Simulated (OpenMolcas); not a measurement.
**Rh⁵⁺ among point charges: CASSCF and CASPT2 levels and susceptibility**

How does a field of 2 point charges split the states of Rh⁵⁺, and what χT follows?

Program: OpenMolcas 26.06. Level of theory: state-averaged CASSCF and CASPT2, spin-orbit coupling by RASSI with atomic mean-field integrals. These are calculated values, not measurements, unless marked.

**1. What is computed**

```
Species                           : Rh⁵⁺ (rhodium, Z = 45, 40 electrons)
Basis                             : ANO-RCC-VDZP [6s5p3d1f], 43 functions
Scalar Hamiltonian                : DKH2, point nucleus
Inactive shells                   : 1s 2s 2p 3s 3p 3d 4s 4p
Active space                      : 4 electrons in 5 orbitals (4d)
Some configurations of this space : 4d4
Orbitals                          : optimised for each spin and parity, averaged over all roots
```

Outer shells as boxes (Hund's rule):

4d4
```
4d [↑ ][↑ ][↑ ][↑ ][  ]
```

The ion sits among 2 point charges of -2 e arranged as a linear pair (D∞h), 2.1 Å from the ion.

Each step is its own input file, run in one work folder so that later steps find the files of earlier ones. Labels, J, g values, rates, χT and fits are worked out afterwards by a script from the matrices that RASSI stores. The input lists half of the charges; inversion (Group=XYZ) makes the rest.

**2. GATEWAY and SEWARD: basis and integrals**

a.inp reads:

```
&GATEWAY
Coord
1

Rh 0.0 0.0 0.0
Basis=ANO-RCC-VDZP
Group=XYZ
NoMove
AngMom=0.0 0.0 0.0
AMFI
XField
1 Angstrom 0
0.000000 0.000000 2.100000 -2.000000
&SEWARD
```

On the command line:

```sh
> OMP_NUM_THREADS=1 MOLCAS_MEM=1689 MOLCAS_PROJECT=a pymolcas a.inp > a.log
```

Output:

```text
Basis set label: RH.ANO-RCC...6S5P3D1F.

      Electronic valence basis set:
      ------------------
      Associated Effective Charge  45.000000 au
      Associated Actual Charge     45.000000 au
      Nuclear Model: Point charge

      Shell  nPrim  nBasis  Cartesian Spherical Contaminant
         s      21       6        X
         p      18       5        X
         d      13       3                 X
         f       6       1                 X
                  Relativistic Douglas-Kroll-Hess integrals:
                    - DKH order of Hamiltonian: 2
                    - DKH order of Properties : 0
                  Atomic mean-field integrals
```

**3. CASSCF: quintets of even parity, 5 roots**

a.inp reads:

```
&RASSCF
FileOrb=start.orb
Symmetry=1
Spin=5
nActEl=4 0 0
Inactive=9 9
Ras2=5 0
CIRoot=5 5 1
SDav=5
CIMx=300
Iter=120 100
PrWF=0.3
OrbListing=Nothing
MaxOrb=0
>>> COPY $Project.JobIph JOB001
```

start.orb holds the contracted functions of the basis, ordered by shell, or the orbitals of the step before.

Output (excerpt; [...] marks lines left out):

```text
[...]
      Number of active orbitals                  5
[...]
      Spin quantum number                      2.0
[...]
      Active orbitals                            5   0
[...]
      Number of CSFs                             5
      Number of root(s) required                 5
[...]
      Convergence after  7 iterations
[...]
      Natural orbitals and occupation numbers for root  1
      sym 1:   1.000000   1.000000   0.000000   1.000000   1.000000
      Natural orbitals and occupation numbers for root  2
      sym 1:   1.000000   1.000000   1.000000  -0.000000   1.000000
      Natural orbitals and occupation numbers for root  3
      sym 1:   1.000000  -0.000000   1.000000   1.000000   1.000000
::    RASSCF root number  1 Total energy:  -4779.71499921
::    RASSCF root number  2 Total energy:  -4779.69196027
::    RASSCF root number  3 Total energy:  -4779.69196027
::    RASSCF root number  4 Total energy:  -4779.65083120
::    RASSCF root number  5 Total energy:  -4779.65083120
```

**4. Reference wave functions, triplets of even parity, 45 roots**

a.inp reads:

```
&RASSCF
FileOrb=start.orb
Symmetry=1
Spin=3
nActEl=4 0 0
Inactive=9 9
Ras2=5 0
CIRoot=45 45 1
SDav=45
CIMx=300
Iter=120 100
PrWF=0.3
OrbListing=Nothing
MaxOrb=0
>>> COPY $Project.JobIph JOB002
```

Output (excerpt; [...] marks lines left out):

```text
[...]
      Number of active orbitals                  5
[...]
      Spin quantum number                      1.0
[...]
      Active orbitals                            5   0
[...]
      Number of CSFs                            45
      Number of root(s) required                45
[...]
      Convergence after  7 iterations
[...]
      Natural orbitals and occupation numbers for root  1
      sym 1:   1.185733   1.185733   0.712835   0.712835   0.202862
      Natural orbitals and occupation numbers for root  2
      sym 1:   1.185733   1.185733   0.712835   0.712835   0.202862
      Natural orbitals and occupation numbers for root  3
      sym 1:   0.987088   0.987088   1.000000   1.000000   0.025825
::    RASSCF root number  1 Total energy:  -4779.61253479
::    RASSCF root number  2 Total energy:  -4779.61253479
::    RASSCF root number  3 Total energy:  -4779.61132826
[...]
::    RASSCF root number 27 Total energy:  -4779.54045183
::    RASSCF root number 28 Total energy:  -4779.54045183
::    RASSCF root number 29 Total energy:  -4779.53746665
::    RASSCF root number 30 Total energy:  -4779.53746665
```

**5. Reference wave functions, singlets of even parity, 50 roots**

a.inp reads:

```
&RASSCF
FileOrb=start.orb
Symmetry=1
Spin=1
nActEl=4 0 0
Inactive=9 9
Ras2=5 0
CIRoot=50 50 1
SDav=50
CIMx=300
Iter=120 100
PrWF=0.3
OrbListing=Nothing
MaxOrb=0
>>> COPY $Project.JobIph JOB003
```

Output (excerpt; [...] marks lines left out):

```text
[...]
      Number of active orbitals                  5
[...]
      Spin quantum number                      0.0
[...]
      Active orbitals                            5   0
[...]
      Number of CSFs                            50
      Number of root(s) required                50
[...]
      Convergence after  6 iterations
[...]
      Natural orbitals and occupation numbers for root  1
      sym 1:   1.000000   1.000000   1.000000   1.000000   0.000000
      Natural orbitals and occupation numbers for root  2
      sym 1:   1.000000   1.000000   1.000000   1.000000   0.000000
      Natural orbitals and occupation numbers for root  3
      sym 1:   1.136879   1.136879   0.768798   0.768798   0.188646
::    RASSCF root number  1 Total energy:  -4779.57025593
::    RASSCF root number  2 Total energy:  -4779.57025593
::    RASSCF root number  3 Total energy:  -4779.55846953
[...]
::    RASSCF root number 27 Total energy:  -4779.50449621
::    RASSCF root number 28 Total energy:  -4779.48843559
::    RASSCF root number 29 Total energy:  -4779.48843559
::    RASSCF root number 30 Total energy:  -4779.46059204
```

**6. RASSI: spin-orbit coupling between the states**

a.inp reads:

```
&RASSI
NrOfJobIphs=3 5 45 50
1 2 3 4 5
1 2 3 4 5 6 7 8 9 10 11 12 13 14 15 16 17 18 19 20 21 22 23 24 25 26 27
28 29 30 31 32 33 34 35 36 37 38 39 40 41 42 43 44 45
1 2 3 4 5 6 7 8 9 10 11 12 13 14 15 16 17 18 19 20 21 22 23 24 25 26 27
28 29 30 31 32 33 34 35 36 37 38 39 40 41 42 43 44 45 46 47 48 49 50
IphNames
JOB001
JOB002
JOB003
EJob
SpinOrbit
DIPRint=1.0
SOCoupling=1000.0
Subsets=2
Property=9
'ANGMOM' 1 'ANGMOM' 2 'ANGMOM' 3 'MLTPL  1' 1 'MLTPL  1' 2 'MLTPL  1' 3
'AMFI' 1 'AMFI' 2 'AMFI' 3
SOProperty=3
'ANGMOM' 1 'ANGMOM' 2 'ANGMOM' 3
```

On the command line:

```sh
> OMP_NUM_THREADS=1 MOLCAS_MEM=1689 MOLCAS_PROJECT=a pymolcas a.inp > a.log
```

Output (excerpt; [...] marks lines left out):

```text
SPIN-FREE ENERGIES:
  (Shifted by EMIN (a.u.) =      -4779.7149992053)
 SF State       Relative EMIN(au)   Rel lowest level(eV)    D:o, cm**(-1)      L_eff
     1             0.0000000000        0.0000000000              0.0000         2.0
     2             0.0230389351        0.6269213611           5056.4618         2.0
     3             0.0230389351        0.6269213611           5056.4618         2.0
     4             0.0641680036        1.7461003309          14083.2489         2.0
     5             0.0641680036        1.7461003309          14083.2489         2.0
     6             0.1024644103        2.7881986463          22488.3387         4.6
     7             0.1024644103        2.7881986463          22488.3387         4.6
     8             0.1036709461        2.8210301568          22753.1427         4.8
     9             0.1036709461        2.8210301568          22753.1427         4.8
    10             0.1139140624        3.0997595502          25001.2468         4.4
[...]
Eigenvalues of complex Hamiltonian:
   -----------------------------------
  (Shifted by EMIN (a.u.) =      -4779.7149992053)
 SO State       Relative EMIN(au)   Rel lowest level(eV)    D:o, cm**(-1)     J-value
     1            -0.0054329029        0.0000000000              0.0000         2.0
     2            -0.0046029966        0.0225829034            182.1434         2.0
     3            -0.0046029966        0.0225829034            182.1434         2.0
     4            -0.0023151054        0.0848395947            684.2775         2.0
     5            -0.0023151054        0.0848395947            684.2775         2.0
     6             0.0184742118        0.6505457336           5247.0052         2.4
     7             0.0184742118        0.6505457336           5247.0052         2.4
     8             0.0189741272        0.6641491256           5356.7240         2.5
     9             0.0212573111        0.7262777232           5857.8249         3.4
    10             0.0220676304        0.7483276354           6035.6694         3.2
    11             0.0220676304        0.7483276354           6035.6694         3.2
[...]
```

These steps took 16 s in all on 1 thread, shared host.

States without spin-orbit coupling:

```tsv
state	degeneracy	E (cm-1)	free-ion L (%)
5Sigma	1	0	D (100)
5Pi	2	5056	D (100)
5Delta	2	14083	D (100)
3Phi	2	22488	H (63)
3Gamma	2	22753	H (75)
3Delta	2	25001	H (51)
3Pi	2	25269	G (37)
3H	2	26137	H (100)
3Sigma	1	26262	F (53)
3Delta	2	26411	F (63)
3Pi	2	28456	H (49)
3Sigma	1	28638	G (78)
3Sigma	1	30327	H (93)
3Pi	2	31088	P (71)
3Phi	2	31181	F (83)
1I	2	31767	I (100)
3Pi	2	34353	F (38)
1Sigma	1	34354	G (64)
1Pi	2	35105	G (64)
3Sigma	1	35747	P (54)
1Delta	2	36729	G (68)
1H	2	36851	I (100)
1Phi	2	38148	G (51)
3Delta	2	38234	G (49)
```

With spin-orbit coupling:

```json
{"E (cm-1)": "0.0", "Degeneracy": "1", "2S+1": "5", "g": ""}
{"E (cm-1)": "182.1", "Degeneracy": "2", "2S+1": "5", "g": "0.00 0.00 3.99"}
{"E (cm-1)": "684.3", "Degeneracy": "2", "2S+1": "5", "g": "0.00 0.00 7.92"}
{"E (cm-1)": "5247", "Degeneracy": "2", "2S+1": "5", "g": "0.00 0.00 5.60"}
{"E (cm-1)": "5357", "Degeneracy": "1", "2S+1": "5", "g": ""}
{"E (cm-1)": "5858", "Degeneracy": "1", "2S+1": "5", "g": ""}
{"E (cm-1)": "6036", "Degeneracy": "2", "2S+1": "5", "g": "0.00 0.00 2.36"}
{"E (cm-1)": "6323", "Degeneracy": "2", "2S+1": "5", "g": "0.00 0.00 6.03"}
{"E (cm-1)": "6611", "Degeneracy": "2", "2S+1": "5", "g": "0.00 0.00 9.95"}
{"E (cm-1)": "13072", "Degeneracy": "1", "2S+1": "5", "g": ""}
{"E (cm-1)": "13093", "Degeneracy": "1", "2S+1": "5", "g": ""}
{"E (cm-1)": "14162", "Degeneracy": "2", "2S+1": "5", "g": "0.00 0.00 0.06"}
{"E (cm-1)": "15031", "Degeneracy": "2", "2S+1": "5", "g": "0.00 0.00 4.02"}
{"E (cm-1)": "15751", "Degeneracy": "2", "2S+1": "5", "g": "0.00 0.00 7.98"}
{"E (cm-1)": "16352", "Degeneracy": "2", "2S+1": "5", "g": "0.00 0.00 11.92"}
{"E (cm-1)": "21248", "Degeneracy": "2", "2S+1": "3", "g": "0.00 0.00 5.82"}
{"E (cm-1)": "21896", "Degeneracy": "2", "2S+1": "3", "g": "0.00 0.00 8.82"}
{"E (cm-1)": "22391", "Degeneracy": "2", "2S+1": "3", "g": "0.00 0.00 3.81"}
{"E (cm-1)": "23400", "Degeneracy": "2", "2S+1": "3", "g": "0.00 0.00 11.80"}
{"E (cm-1)": "23875", "Degeneracy": "2", "2S+1": "3", "g": "0.00 0.00 8.76"}
{"E (cm-1)": "23987", "Degeneracy": "2", "2S+1": "3", "g": "0.00 0.00 5.26"}
{"E (cm-1)": "24027", "Degeneracy": "2", "2S+1": "3", "g": "0.00 0.00 4.03"}
{"E (cm-1)": "24190", "Degeneracy": "1", "2S+1": "3", "g": ""}
{"E (cm-1)": "24385", "Degeneracy": "2", "2S+1": "3", "g": "0.00 0.00 2.14"}
```

The table of states holds 24 of 58 computed; the rest, higher up, is left out. Principal g values are given for doublets only; a zero marks a field direction without first-order Zeeman splitting.

Powder χT (cm³ K/mol): 0.03 at 2 K, 0.07 at 5 K, 0.13 at 10 K, 0.26 at 20 K, 0.66 at 50 K, 1.16 at 100 K, 1.41 at 150 K, 1.55 at 200 K, 1.64 at 250 K, 1.71 at 300 K.

Orbitals of the lowest block (energies include the constant potential of the surroundings):

```tsv
shell	space	energy (hartree)	mean occupation	⟨r²⟩ (bohr²)
1s	inactive	-859.1474	2.000	0.00140
2s	inactive	-129.0556	2.000	0.0236
2p	inactive	-115.6632	6.000	0.0187
3s	inactive	-25.7487	2.000	0.172
3p	inactive	-21.2185	6.000	0.175
3d	inactive	-13.9510	10.000	0.162
4s	inactive	-5.2793	2.000	1.08
4p	inactive	-3.8472	6.000	1.24
4d	RAS2		4.000	1.83
```

(Continued in part 2 of 2.)
